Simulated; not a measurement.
**CH6OSn: one molecule under many settings**

Aim: run CH6OSn under a spread of inputs, and see what each costs and gives.

Computed with an electronic-structure code, Gaussian basis. Level: the settings change from run to run.

## 1. The molecule

The geometry comes from an earlier relaxation with PBE0-D4 in a triple-zeta def2 set; it is a stationary point, not always the lowest conformer. Sn takes a core potential in def2 sets; no spin-orbit term is included.

SMILES `O[CH2][SnH3]`, 9 atoms, charge 0, spin multiplicity 1.

Atoms are counted from 1 here; the program's logs count them from 0.

Bond lengths: O1–C2 1.413 Å, O1–H4 0.960 Å, C2–Sn3 2.175 Å, C2–H5 1.091 Å, C2–H6 1.096 Å, Sn3–H7 1.714 Å, Sn3–H8 1.711 Å, Sn3–H9 1.707 Å. Angles: C2–O1–H4 108.8°, O1–C2–Sn3 112.6°, O1–C2–H5 106.6°, O1–C2–H6 112.2°, Sn3–C2–H5 108.3°, Sn3–C2–H6 109.6°, H5–C2–H6 107.3°, C2–Sn3–H7 107.0°, C2–Sn3–H8 111.7°, C2–Sn3–H9 110.7°, H7–Sn3–H8 109.0°, H7–Sn3–H9 108.8°, H8–Sn3–H9 109.4°.

## 2. RPA/def2-mTZVP

in.yaml reads:

```yaml
crystal:
  periodic: [false, false, false]
  atoms:
    - {symbol: O, position_ang: [-1.412247, 1.040861, -0.629318]}
    - {symbol: C, position_ang: [-0.013650, 0.868809, -0.520110]}
    - {symbol: Sn, position_ang: [0.524505, -0.843560, 0.707381]}
    - {symbol: H, position_ang: [-1.781730, 0.286727, -1.094589]}
    - {symbol: H, position_ang: [0.375185, 1.768411, -0.041718]}
    - {symbol: H, position_ang: [0.470420, 0.785500, -1.500159]}
    - {symbol: H, position_ang: [-0.405908, -2.170216, 0.149911]}
    - {symbol: H, position_ang: [2.185593, -1.227844, 0.565299]}
    - {symbol: H, position_ang: [0.146234, -0.554887, 2.346403]}
basis:
  gaussian: {orbitals: def2-mTZVP}
hamiltonian: {xc: {name: HSE06}}
correlation: {method: rpa}
```

On the command line:

```bash
$ dft run in.yaml --threads 2 --pin off --events-out ev --progress --plain --max-ram 4352MiB
```

Log:

```text
Functional definition: HSE06
  name "HSE06"
  cite "Heyd, Scuseria & Ernzerhof, J. Chem. Phys. 118, 8207 (2003) doi:10.1063/1.1564060"
  cite "Krukau, Vydrov, Izmaylov & Scuseria, J. Chem. Phys. 125, 224106 (2006) doi:10.1063/1.2404663"
  cite "Heyd & Scuseria, J. Chem. Phys. 120, 7274 (2004) doi:10.1063/1.1668634"
  cite "Ernzerhof & Perdew, J. Chem. Phys. 109, 3313 (1998) doi:10.1063/1.476928"
  cite "Perdew, Burke & Ernzerhof, Phys. Rev. Lett. 77, 3865 (1996) doi:10.1103/PhysRevLett.77.3865"
  parent pbe
  parameter a = 0.25
  parameter omega = 0.11/bohr
  # The whole range is PBE's own exchange, as in plane waves. The composition of these papers is wPBEh.
  exchange = pbe_x - a*pbe_x_sr(omega) + a*exact_x_sr(omega)
  correlation = pbe_c
1039 factors; integrals over basis functions are off by at most 9.9e-4 eV
115 factors; integrals over basis functions are off by at most 4.0e-7 eV
mean field evaluation 1: about -9003.4855 eV, gradient 5.3e1 eV
mean field evaluation 2: about -9003.6116 eV, gradient 5.3e1 eV
mean field evaluation 4: about -9009.0981 eV, gradient 9.6e0 eV
mean field evaluation 8: about -9009.2870 eV, gradient 9.7e-1 eV
mean field evaluation 16: about -9009.2899 eV, gradient 3.9e-5 eV
mean field -9009.28988478 eV, -331.0852965498 hartree, gradient 6.6e-6 eV, S^2 0.000000; 0 other end points of the search recorded, 0 dependent functions left out
6 core orbitals not correlated: weight in the atoms' cores, before any rotation towards them, 1.000 or more for the frozen orbitals, at most 0.000 for the correlated occupied ones
reference -8966.86816835 eV, -329.5263272252 hartree; 15, 15 occupied and 76, 76 virtual orbitals, 1039 factors
Total energy: -8986.41744569 eV, -330.2447499167 hartree
```

Run time: 2.9 s. Hardware: 2 threads of Intel Xeon at 2.60GHz, shared host.

## 3. B97M-V/def2-TZVPD

Set apart from the defaults: atoms shaken by 0.03 Å, density fitting with def2-universal-jkfit, relativity set to none.

in.yaml reads:

```yaml
crystal:
  periodic: [false, false, false]
  atoms:
    - {symbol: O, position_ang: [-1.440886, 1.011770, -0.640092]}
    - {symbol: C, position_ang: [0.007892, 0.831768, -0.505930]}
    - {symbol: Sn, position_ang: [0.512741, -0.830678, 0.725671]}
    - {symbol: H, position_ang: [-1.760271, 0.288066, -1.133251]}
    - {symbol: H, position_ang: [0.339358, 1.726668, -0.047957]}
    - {symbol: H, position_ang: [0.420149, 0.800788, -1.484245]}
    - {symbol: H, position_ang: [-0.381647, -2.183654, 0.195489]}
    - {symbol: H, position_ang: [2.181998, -1.235940, 0.539530]}
    - {symbol: H, position_ang: [0.099010, -0.552249, 2.350972]}
basis:
  gaussian: {orbitals: def2-TZVPD, fitting: {mean_field: def2-universal-jkfit}}
hamiltonian: {xc: {name: B97M-V}, pseudopotentials: {relativity: none}}
```

Launched as before.

Log:

```text
Functional definition: B97M-V
  name "B97M-V"
  cite "Mardirossian & Head-Gordon, J. Chem. Phys. 142, 074111 (2015) doi:10.1063/1.4907719"
  cite "Becke, J. Chem. Phys. 107, 8554 (1997) doi:10.1063/1.475007"
  cite "Vydrov & Van Voorhis, J. Chem. Phys. 133, 244103 (2010) doi:10.1063/1.3521275"
  # Of w^i u^j: cxij and so on, Table III.
  parameter cx00 = 1.000
  parameter cx01 = 1.308
  parameter cx02 = 1.901
  parameter cx10 = 0.416
  parameter cx11 = 3.070
  parameter css00 = 1.000
  parameter css02 = -1.855
  parameter css10 = -5.668
  parameter css32 = -20.497
  parameter css42 = -20.364
  parameter cos00 = 1.000
  parameter cos01 = 1.573
  parameter cos03 = -6.298
  parameter cos10 = 2.535
  parameter cos32 = -6.427
  parameter b = 6.0
  parameter c = 0.01
  gx(w, u) = cx00 + cx01*u + cx02*u^2 + (cx10 + cx11*u)*w
  gss(w, u) = css00 + css02*u^2 + css10*w + (css32*w^3 + css42*w^4)*u^2
  gos(w, u) = cos00 + cos01*u + cos03*u^3 + cos10*w + cos32*w^3*u^2
  exchange = spin_sum(e_x_unif_s*gx(b97_w, b97_u_x))
  correlation = spin_sum(e_c_pw_mod_same_spin*gss(b97_w, b97_u_same))
      + integral(e_c_pw_mod_opposite_spin*gos(b97_w_opposite, b97_u_opposite)) + vv10(b, c)
478 factors; integrals over basis functions are off by at most 8.8e-1 eV
mean field evaluation 1: about -9006.0374 eV, gradient 5.6e1 eV
mean field evaluation 2: about -8983.2120 eV, gradient 1.1e2 eV
mean field evaluation 4: about -9012.6641 eV, gradient 9.8e0 eV
mean field evaluation 8: about -9012.8582 eV, gradient 1.6e-1 eV
mean field evaluation 16: about -9012.8582 eV, gradient 7.6e-5 eV
mean field -9012.85823122 eV, -331.2164308626 hartree, gradient 7.6e-5 eV, S^2 0.000000; 0 other end points of the search recorded, 0 dependent functions left out
reference -9012.85832173 eV, -331.2164341886 hartree; 21, 21 occupied and 166, 166 virtual orbitals, 478 factors
Total energy: -9012.85832173 eV, -331.2164341886 hartree
```

Wall time 6 s (2 threads of Intel Xeon at 2.60GHz, shared host).

## 4. B97/def2-SVP

Options: unrestricted orbitals, atoms shaken by 0.15 Å.

in.yaml reads:

```yaml
crystal:
  periodic: [false, false, false]
  atoms:
    - {symbol: O, position_ang: [-1.525899, 1.051797, -0.570446]}
    - {symbol: C, position_ang: [0.054083, 0.737933, -0.530934]}
    - {symbol: Sn, position_ang: [0.395354, -0.763459, 0.847996]}
    - {symbol: H, position_ang: [-1.835775, 0.159786, -1.086029]}
    - {symbol: H, position_ang: [0.468858, 1.663561, 0.251487]}
    - {symbol: H, position_ang: [0.330824, 0.884254, -1.332947]}
    - {symbol: H, position_ang: [-0.338494, -1.782959, 0.281690]}
    - {symbol: H, position_ang: [2.303236, -1.097319, 0.713288]}
    - {symbol: H, position_ang: [0.473116, -0.792049, 2.458167]}
basis:
  gaussian: {orbitals: def2-SVP}
magnetization: {spin_polarized: true, initial_magnetization: 0}
hamiltonian: {xc: {name: B97}}
```

Launched as before.

Log:

```text
Functional definition: B97
  name "B97"
  cite "Becke, J. Chem. Phys. 107, 8554 (1997) doi:10.1063/1.475007"
  parameter cx = 0.1943
  parameter cx0 = 0.8094
  parameter cx1 = 0.5073
  parameter cx2 = 0.7481
  parameter css0 = 0.1737
  parameter css1 = 2.3487
  parameter css2 = -2.4868
  parameter cos0 = 0.9454
  parameter cos1 = 0.7471
  parameter cos2 = -4.5961
  exchange = spin_sum(e_x_unif_s*poly(b97_u_x, cx0, cx1, cx2)) + cx*exact_x
  correlation = spin_sum(e_c_pw_same_spin*poly(b97_u_same, css0, css1, css2))
      + integral(e_c_pw_opposite_spin*poly(b97_u_opposite, cos0, cos1, cos2))
923 factors; integrals over basis functions are off by at most 1.1e-3 eV
mean field evaluation 1: about -8999.3301 eV, gradient 3.1e1 eV
mean field evaluation 2: about -8993.8205 eV, gradient 4.7e1 eV
mean field evaluation 4: about -9003.8999 eV, gradient 3.9e0 eV
mean field evaluation 8: about -9004.0697 eV, gradient 1.4e-1 eV
mean field evaluation 16: about -9004.0698 eV, gradient 8.7e-6 eV
mean field -9004.06984373 eV, -330.8934635794 hartree, gradient 8.9e-6 eV, S^2 0.000000; 0 other end points of the search recorded, 0 dependent functions left out
reference -9004.06986819 eV, -330.8934644784 hartree; 21, 21 occupied and 63, 63 virtual orbitals, 923 factors
Total energy: -9004.06986819 eV, -330.8934644784 hartree
```

Wall time 4.5 s (2 threads of Intel Xeon at 2.60GHz, shared host).

⟨S²⟩ 0.000.

## 5. HF/def2-SVPD

Options: multiplicity 3, atoms shaken by 0.15 Å, a point charge of 0.50 e beside it.

in.yaml reads:

```yaml
crystal:
  periodic: [false, false, false]
  atoms:
    - {symbol: O, position_ang: [-1.276222, 0.960355, -0.412958]}
    - {symbol: C, position_ang: [0.165084, 0.826501, -0.706159]}
    - {symbol: Sn, position_ang: [0.353781, -1.158071, 0.614248]}
    - {symbol: H, position_ang: [-1.653444, 0.435900, -1.113057]}
    - {symbol: H, position_ang: [0.394461, 1.875398, -0.009489]}
    - {symbol: H, position_ang: [0.481762, 0.835892, -1.601291]}
    - {symbol: H, position_ang: [-0.427609, -2.328326, 0.115131]}
    - {symbol: H, position_ang: [2.151019, -1.395011, 0.213487]}
    - {symbol: H, position_ang: [0.198206, -0.606197, 2.425483]}
basis:
  gaussian: {orbitals: def2-SVPD, point_charges: [{charge: 0.50, position_ang: [5.254, -0.182, -0.004]}]}
magnetization: {spin_polarized: true, initial_magnetization: 2}
hamiltonian: {xc: {name: HF}}
output: {forces: true}
```

The command is unchanged.

Log:

```text
Functional definition: HF
  name "HF"
  cite "Fock, Z. Phys. 61, 126 (1930) doi:10.1007/BF01340294"
  parent pbe
  exchange = exact_x
  correlation = 0
1324 factors; integrals over basis functions are off by at most 1.1e-3 eV
mean field evaluation 1: about -8955.1817 eV, gradient 1.8e1 eV
mean field evaluation 2: about -8955.2233 eV, gradient 1.8e1 eV
mean field evaluation 4: about -8957.4054 eV, gradient 3.6e0 eV
mean field evaluation 8: about -8957.6570 eV, gradient 6.9e-1 eV
mean field evaluation 16: about -8956.5576 eV, gradient 5.1e0 eV
mean field evaluation 32: about -8956.8134 eV, gradient 4.5e0 eV
mean field evaluation 64: about -8951.6597 eV, gradient 2.4e1 eV
mean field evaluation 96: about -8956.5853 eV, gradient 7.0e-1 eV
mean field -8957.69623857 eV, -329.1892650228 hartree, gradient 7.6e-5 eV, S^2 2.021238; 0 other end points of the search recorded, 0 dependent functions left out
the calculation of the forces begins
reference -8957.69623857 eV, -329.1892650228 hartree; 22, 20 occupied and 101, 103 virtual orbitals, 1324 factors
Total energy: -8957.69623857 eV, -329.1892650228 hartree
Atom 0 at    -1.276222     0.960355    -0.412958 Å, force     3.801628    -2.524863    -2.611033 eV/Å
Atom 1 at     0.165084     0.826501    -0.706159 Å, force    -5.473590    10.342466     9.255192 eV/Å
Atom 2 at     0.353781    -1.158071     0.614248 Å, force     2.950823     0.850568     5.306969 eV/Å
Atom 3 at    -1.653444     0.435900    -1.113057 Å, force    -0.969525     0.225721     0.490500 eV/Å
Atom 4 at     0.394461     1.875398    -0.009489 Å, force     0.952342    -3.528693    -2.207920 eV/Å
Atom 5 at     0.481762     0.835892    -1.601291 Å, force     2.066134    -0.540153    -7.411910 eV/Å
Atom 6 at    -0.427609    -2.328326     0.115131 Å, force    -2.307239    -4.453024    -1.184545 eV/Å
Atom 7 at     2.151019    -1.395011     0.213487 Å, force    -1.302160     0.493772     0.171889 eV/Å
Atom 8 at     0.198206    -0.606197     2.425483 Å, force     0.333104    -0.825506    -1.835130 eV/Å
Dipole moment:    -0.269782     0.265328    -0.609745 e Å
```

It took 6.5 s on 2 threads of Intel Xeon at 2.60GHz, shared host; peak memory 0.41 GiB.

Largest force 14.919 eV/Å, dipole 3.45 D, ⟨S²⟩ 2.021.

(Part 1 of 2 ends here.)
